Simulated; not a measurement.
# Ti₃Al: energy over the lattice constants a and c, part 3 of 4

Aim: map the energy of Ti₃Al (P6_3/mmc, No. 194; 8 atoms in the cell) over two coordinates, and find its wells, ridges and stiffness.

DFT PBEsol, scalar-relativistic, plane waves, PAW. The steps go on from the part before.

### Step 4. Reference cell

The COD entry's cell or inner coordinates are ideal or old and differ from later refinements, so a difference from it is no clean test against experiment.

Contents of input.yaml:

```yaml
crystal:
  lattice:
    - [5.6871736724, 0.0, 0.0]
    - [-2.8435868362, 4.925236876, 0.0]
    - [0.0, 0.0, 4.6073499468]
  atoms:
    - { symbol: Ti, position: [0.8303330959, 0.1696669041, 0.25] }
    - { symbol: Ti, position: [0.6606661917, 0.8303330959, 0.75] }
    - { symbol: Ti, position: [0.8303330959, 0.6606661917, 0.25] }
    - { symbol: Ti, position: [0.1696669041, 0.8303330959, 0.75] }
    - { symbol: Ti, position: [0.3393338083, 0.1696669041, 0.25] }
    - { symbol: Ti, position: [0.1696669041, 0.3393338083, 0.75] }
    - { symbol: Al, position: [0.3333333333, 0.6666666667, 0.25] }
    - { symbol: Al, position: [0.6666666667, 0.3333333333, 0.75] }
basis:
  ecutwfc: 520.0
kpoints:
  mp_grid: { grid: [9, 9, 10] }
hamiltonian:
  xc: pbesol
  pseudopotentials: { kind: paw, paw: { folder: soft_1 } }
scf:
  occupations: { method: gaussian, width: 0.15 }
output:
  forces: true
  stress: true
  eigenvalues: true
  write_density: true
  write_potential: true
  elf: true
  volumetric_format: npy
```

Launch:

```bash
$ dft run input.yaml --threads 4 --pin off --max-ram 8192MiB --backend cpu --events-out ev --progress --plain --runs-dir out
```

Output:

```text
Warning: <dir> the record states the generating functional pbe (its physics header spells it `PBE`), which answers neither for hamiltonian.xc's functional nor for the pbesol family's — results may be inconsistent (PPs are generated against a specific XC)
Warning: <dir> the record states the generating functional pbe (its physics header spells it `PBE`), which answers neither for hamiltonian.xc's functional nor for the pbesol family's — results may be inconsistent (PPs are generated against a specific XC)
Warning: RAYON_NUM_THREADS=4 ignored (pool sized by the plan → 4); use --threads N
Engine: dft, aarch64-unknown-linux-gnu
Pseudopotentials: kind: paw
Pseudopotential: Ti, paw, valence charge 12, recommended cutoff 420 eV (normal), <dir>
Pseudopotential: Al, paw, valence charge 3, recommended cutoff 420 eV (normal), <dir>
Functional definition: PBEsol
  exchange = pbesol_x
  correlation = pbesol_c
Crystal: 8 atoms, lattice volume = 129.055 Å³
Basis set: ecut = 520 eV, 3473 PW (Γ), exchange–correlation on 90×90×72 points (8 copies of the dense FFT grid, shifted against one another)
Bands: 47, of which v1, the nominal top of the filled ones, is band 39 counted from 1 (38 counted from 0)
Symmetry: 24 space group operations
Space group: P63/mmc (ITA 194), of the structure as read, at distance tolerance 5.1e-5 Å
k-points: 72 of 810
Non-local potential: Ti, projectors of the file, l = 0: 3, l = 1: 2, l = 2: 3, l = 3: 1
Non-local potential: Al, projectors of the file, l = 0: 2, l = 1: 2, l = 2: 1
PAW form: soft (Blöchl's): semilocal exchange-correlation on the pseudo side does not see the compensation charge
PAW frozen core: Ti, regenerated for the run's functional, and the local potential with it (the file was generated under x = pbe(κ = 0.804, μ = 0.2195149727645171), c = pbe(β = 0.06672455060314922))
PAW frozen core: Al, regenerated for the run's functional, and the local potential with it (the file was generated under x = pbe(κ = 0.804, μ = 0.2195149727645171), c = pbe(β = 0.06672455060314922))
PAW one-centre angular grid: Ti, 590 points (default); XC on 64 Gauss nodes
PAW one-centre angular grid: Al, 110 points (default); XC on 64 Gauss nodes
Initial density: superposition of atomic densities (chi_scale 0.1, normalization cell, long waves kept (reshape's long-wave potential 0.00 eV rms))
Initial wavefunctions: pseudopotential atomic-orbital guess
Functional: x = pbesol(κ = 0.804, μ = 0.12345679012345678), c = pbesol(β = 0.046)
SCF iter   1: F=—  HF=-15896.207620 eV  |F-HF|=—  |Δ(HF+E_count)|=         —  Δρ=5.57e-2  dr2=4.03e0  ethr=3.10e-3  ⟨swp⟩=6.7  Hψ=12086  notcnv=0
preconditioner: auto → Kerker (q_TF=auto, 2.509 Å⁻¹)  [metal: Δε(μ)=0.007 eV  Ē_g=3.291 eV  σ=0.150 eV  W_gap=0.03  n_scr=26 (ndim 8)  ℏωp=17.9 eV  f_vac=0.000  D(μ)=4.85/eV (n_scr^D=44)]
SCF iter   2: F=—  HF=-15895.115981 eV  |F-HF|=—  |Δ(HF+E_count)|=    1.09e0  Δρ=2.42e-2  dr2=8.02e-1  ethr=3.10e-3  ⟨swp⟩=3.0  Hψ=5934  notcnv=0  defer=78
SCF iter   3: F=—  HF=-15894.845792 eV  |F-HF|=—  |Δ(HF+E_count)|=   2.70e-1  Δρ=6.56e-3  dr2=7.30e-2  ethr=1.03e-3  ⟨swp⟩=2.0  Hψ=4643  notcnv=0  defer=78
SCF iter   4: F=—  HF=-15894.821116 eV  |F-HF|=—  |Δ(HF+E_count)|=   2.47e-2  Δρ=1.13e-3  dr2=3.18e-3  ethr=9.36e-5  ⟨swp⟩=2.1  Hψ=4891  notcnv=0  defer=78
SCF iter   5: F=—  HF=-15894.819865 eV  |F-HF|=—  |Δ(HF+E_count)|=   1.25e-3  Δρ=2.00e-4  dr2=3.09e-5  ethr=4.07e-6  ⟨swp⟩=2.0  Hψ=4342  notcnv=0  defer=78
SCF iter   6: F=—  HF=-15894.819818 eV  |F-HF|=—  |Δ(HF+E_count)|=   4.64e-5  Δρ=5.70e-5  dr2=2.66e-6  ethr=3.96e-8  ⟨swp⟩=2.0  Hψ=4494  notcnv=0  defer=78
SCF iter   7: F=—  HF=-15894.819818 eV  |F-HF|=—  |Δ(HF+E_count)|=   8.79e-7  Δρ=1.27e-5  dr2=1.54e-7  ethr=3.41e-9  ⟨swp⟩=2.7  Hψ=6408  notcnv=0  defer=78
SCF iter   8: F=-15894.819817 eV  HF=-15894.819818 eV  |F-HF|=3.39e-9  |Δ(HF+E_count)|=   3.62e-8  Δρ=2.32e-6  dr2=5.02e-9  ethr=1.28e-10  ⟨swp⟩=13.1  Hψ=20227  notcnv=0
SCF 1 converged in 8 iterations: F = -15894.819817 eV  dr2 = 5.02e-9
SCF converged after 8 iterations
Free energy (F): -15894.819817 eV
Harris-Foulkes:  -15894.819818 eV  (|F-HF|=3.39e-9)
Internal energy: -15894.764098 eV  (E = F + TS)
E sigma→0 (E₀):  -15894.791958 eV
Entropy (-TS):   -0.055719 eV (-6.965 meV/atom)
Fermi energy:    12.446060 eV
--- Per-component energies (eV) ---
  E_band       = -939.082426
  E_kinetic    = 1738.162202
  E_local      = -5873.120922  (includes V_loc(G=0)·N_el)
  E_nonlocal   = 394.522536
  E_hartree    = 2391.998033
  E_xc         = -768.856442
  E_vxc        = -931.912294  (∫ρ·V_xc dr)
  E_paw        = -7018.875679  (= ΣΔE_a)
  E_vpaw       = -1050.727475  (= ΣTr[D̂ρ^β])
  E_aug_tail   = -0.000173  (compensation charges beyond the density's cutoff)
  E_ewald      = -6759.468237
  E_core_change = 0.874585  (= ΣΔE_core)
  E_smearing   = -0.055719  (= −TS)
  E_closure    = 0.000000  (closes the sum)
  Σ components = -15894.819817   (vs F -15894.819817, Δ=0.00e0)
--- Forces (eV/Å), atoms counted from 1 ---
  atom   1  Ti     0.00465008    -0.00268473     0.00000000
  atom   2  Ti     0.00465008     0.00268473    -0.00000000
  atom   3  Ti     0.00000000     0.00536945     0.00000000
  atom   4  Ti    -0.00465008     0.00268473    -0.00000000
  atom   5  Ti    -0.00465008    -0.00268473     0.00000000
  atom   6  Ti    -0.00000000    -0.00536945     0.00000000
  atom   7  Al     0.00000000    -0.00000000     0.00000000
  atom   8  Al     0.00000000     0.00000000    -0.00000000
  max |Σ_I F_I| component: 4.63e-18 eV/Å
--- Stress (GPa, compression-positive) ---
       -0.000474      -0.000000       0.000000
        0.000000      -0.000474       0.000000
        0.000000       0.000000       0.033852
  P = ⅓ Tr σ = 0.0110 GPa (0.110 kbar)
--- Band table (eV; the first three rows and the last of 72) ---
  k-point 0: bands = ["-43.8372", "-43.7284", "-43.7261", "-43.7261", "-43.6739", "-43.6739", "-20.4889", "-20.4823", "-20.3471", "-20.3153", "-20.3153", "-20.2609", "-20.2609", "-20.2579", "-20.2579", "-20.0914", "-20.0024", "-20.0024", "-19.9339", "-19.8998", "-19.8334", "-19.8334", "-19.8327", "-19.8327", "4.7111", "7.4804", "9.9567", "10.1834", "10.2661", "10.2661", "10.4375", "10.4375", "10.5471", "11.1598", "11.1598", "11.4720", "11.4720", "11.9295", "12.1784", "12.4882", "13.1953", "13.1953", "13.2137", "13.4155", "13.4155", "14.5076", "14.5076"]
  k-point 1: bands = ["-43.8346", "-43.7311", "-43.7248", "-43.7248", "-43.6751", "-43.6751", "-20.4877", "-20.4791", "-20.3476", "-20.3476", "-20.3408", "-20.2709", "-20.2709", "-20.2203", "-20.2203", "-20.0868", "-19.9969", "-19.9969", "-19.9455", "-19.9046", "-19.8334", "-19.8334", "-19.8332", "-19.8332", "4.7870", "7.4358", "10.0476", "10.0655", "10.3104", "10.3104", "10.4118", "10.4343", "10.4343", "11.2026", "11.2026", "11.4619", "11.4619", "11.9163", "12.1825", "12.6493", "13.2447", "13.2447", "13.2706", "13.3644", "13.3644", "14.5099", "14.5099"]
  k-point 2: bands = ["-43.8269", "-43.7389", "-43.7211", "-43.7211", "-43.6788", "-43.6788", "-20.4842", "-20.4721", "-20.3853", "-20.3853", "-20.3200", "-20.3033", "-20.3033", "-20.1587", "-20.1587", "-20.0734", "-19.9861", "-19.9861", "-19.9791", "-19.9184", "-19.8344", "-19.8344", "-19.8338", "-19.8338", "5.0094", "7.3079", "9.7893", "9.9315", "10.4219", "10.4219", "10.4313", "10.4313", "10.4524", "11.3245", "11.3245", "11.4540", "11.4540", "11.9281", "12.1962", "12.9709", "13.2316", "13.2316", "13.3507", "13.3507", "13.4391", "14.3061", "14.4886"]
  k-point 71: bands = ["-43.7502", "-43.7502", "-43.7331", "-43.7331", "-43.7000", "-43.7000", "-20.3863", "-20.3863", "-20.3349", "-20.3349", "-20.2824", "-20.2824", "-20.1535", "-20.1535", "-20.1459", "-20.1459", "-20.0415", "-20.0415", "-19.9826", "-19.9826", "-19.9397", "-19.9397", "-19.8746", "-19.8746", "7.2072", "7.2072", "8.6819", "8.6819", "9.5315", "9.5315", "10.9031", "10.9031", "11.3528", "11.3528", "11.9978", "11.9978", "12.1200", "12.1200", "12.3348", "12.3348", "13.0326", "13.0326", "13.3410", "13.3410", "13.4244", "13.4244", "13.9956"]
```

Wall time 14 s (4 threads of Arm Neoverse V1, shared host); peak memory 0.82 GiB.

Density in a lattice plane of the grid's cell (edges 5.69 and 5.69 Å, at 0.250 of the third edge), which holds Ti and Al.

Values in e/Å³, 12 rows by 12 columns:
```
 0.19  0.20  0.24  0.24  0.21  0.20  0.20  0.21  0.23  0.24  0.20  0.19
 0.44  0.24  0.22  0.24  0.23  0.20  0.23  0.24  0.22  0.24  0.46  0.80
 0.84  0.24  0.24  0.22  0.11  0.10  0.22  0.24  0.24  1.04  5.31  5.13
 0.45  0.21  0.23  0.11  0.06  0.11  0.23  0.21  0.54  5.77 11.76  5.68
 0.19  0.20  0.20  0.10  0.11  0.20  0.20  0.20  1.13  6.26  6.36  1.19
 0.17  0.20  0.23  0.22  0.23  0.20  0.17  0.20  0.59  1.26  0.67  0.22
 0.20  0.21  0.24  0.24  0.21  0.20  0.20  0.23  0.29  0.29  0.23  0.21
 0.45  0.23  0.22  0.24  0.54  1.13  0.59  0.29  0.27  0.30  0.67  1.09
 0.84  0.24  0.24  1.04  5.77  6.26  1.26  0.29  0.30  1.34  6.34  5.56
 0.44  0.20  0.46  5.31 11.76  6.36  0.67  0.23  0.67  6.34 11.86  5.40
 0.19  0.19  0.80  5.13  5.68  1.19  0.22  0.21  1.09  5.56  5.40  1.01
 0.15  0.19  0.44  0.84  0.45  0.19  0.17  0.20  0.45  0.84  0.44  0.19
```
Columns run along the first of these edges and rows up along the second, over one cell in 12 and 12 even steps from the bottom left corner. Atoms in the plane (fractional): Ti at (0.83, 0.17), Ti at (0.83, 0.66), Ti at (0.34, 0.17), Al at (0.33, 0.67).

ELF in the same plane.

Ten even steps from ' ' (0.03) to '@' (0.74):
```
::::::::::::....::--++****==--......::::::::::::
..::--==++++++++**########****++++++====::......
....--**%%%%%%%%####****##%%%%%%%%##==::..::::::
--::--**@@@@@@##==::::==##@@@@@@##==::--**####**
==..--##@@@@**--      ::##@@@@##--::==%%@@@@@@%%
--..==##%%**::  ==..  ::##%%##--..==%%@@%%%%@@%%
..::++####::  --%%  ..==####--..::##@@%%##@@@@++
..--**##++..      ..==**##++....==@@@@@@@@@@**::
::++####++--....::++####**--....++%%@@@@%%**::..
==++################**++==::....--++++++--::..::
::==++##@@@@@@%%##++--::::::::::::::::::::::::::
..::==##@@@@%%**--........::--++++**++==::......
....--##%%%%++::..::----::::==##@@%%++::::----::
--..--**##==::--++%%%%##==::==%%%%++--==##%%%%**
==::--++--::==%%@@@@@@%%++::==**==--++%%@@@@@@%%
--..----::==@@@@%%%%@@%%==::----::++@@@@%%%%@@%%
..::::..--%%@@%%%%@@@@##::::::..==%%@@%%%%@@@@++
..::....==@@@@@@@@@@##--..::....++@@@@@@@@@@**::
::::....--##@@%%##++::..::::....==##%%@@##==....
--::....::====--..  ..--==--..  ..--====::....::
```
Columns run along the first of these edges and rows up along the second, over one cell in 24 and 20 even steps from the bottom left corner. Atoms in the plane (fractional): Ti at (0.83, 0.17), Ti at (0.83, 0.66), Ti at (0.34, 0.17), Al at (0.33, 0.67).

Both are smooth fields of the valence electrons: close to the nuclei they are not physical.

Outside the cores ELF peaks at 0.74 between the atoms, 2.0 Å from Ti; 0.73 beside Al, off the lines to its neighbours, 1.2 Å from Al.

### Step 5. Setting up the map

The energy is mapped over the lattice constants a and c of the conventional cell.

First coordinate, lattice constant a (and b): 7 values from 5.517 to 5.858 Å. Second coordinate, lattice constant c: 7 values from 4.054 to 5.160 Å.

Nothing else is relaxed (fractional coordinates fixed). Energies count from the relaxed crystal. Points are written as (first, second).

Of the runs on the grid, 8 are shown in the steps below; the others differ only in the two coordinates.

### Step 6. Point (5.517 Å, 4.054 Å)

Edit input.yaml of step 4 so:

```diff
@@ -2,5 +2,5 @@
   lattice:
-    - [5.6871736724, 0.0, 0.0]
-    - [-2.8435868362, 4.925236876, 0.0]
-    - [0.0, 0.0, 4.6073499468]
+    - [5.5166, 0.0, 0.0]
+    - [-2.7583, 4.7775157425, 0.0]
+    - [0.0, 0.0, 4.0545]
   atoms:
@@ -27,5 +27 @@
   eigenvalues: true
-  write_density: true
-  write_potential: true
-  elf: true
-  volumetric_format: npy
```

Launch:

```bash
$ dft run input.yaml --threads 4 --pin off --max-ram 8192MiB --backend cpu --events-out ev --progress --plain --runs-dir out
```

Output (excerpt; [...] marks lines left out):

```text
Warning: <dir> the record states the generating functional pbe (its physics header spells it `PBE`), which answers neither for hamiltonian.xc's functional nor for the pbesol family's — results may be inconsistent (PPs are generated against a specific XC)
[...]
Warning: RAYON_NUM_THREADS=4 ignored (pool sized by the plan → 4); use --threads N
[...]
[... 4 set-up lines as earlier in the session ...]
[...]
  atom   2  Ti     0.01841413     0.01063140     0.00000000
  atom   3  Ti    -0.00000000     0.02126280     0.00000000
  atom   4  Ti    -0.01841413     0.01063140     0.00000000
  atom   5  Ti    -0.01841413    -0.01063140     0.00000000
  atom   6  Ti     0.00000000    -0.02126280     0.00000000
  atom   7  Al     0.00000000     0.00000000     0.00000000
  atom   8  Al    -0.00000000    -0.00000000     0.00000000
[...]
--- Stress (GPa, compression-positive) ---
       27.021578       0.000000       0.000000
       -0.000000      27.021578       0.000000
        0.000000       0.000000      46.806445
  P = ⅓ Tr σ = 33.6165 GPa (336.165 kbar)
--- Band table (eV; the first three rows and the last of 72) ---
[...]
```

It took 8.7 s on 4 threads of Arm Neoverse V1, shared host; peak memory 0.73 GiB.

That is 305 meV/atom from the zero.

(Continued in part 4 of 4.)
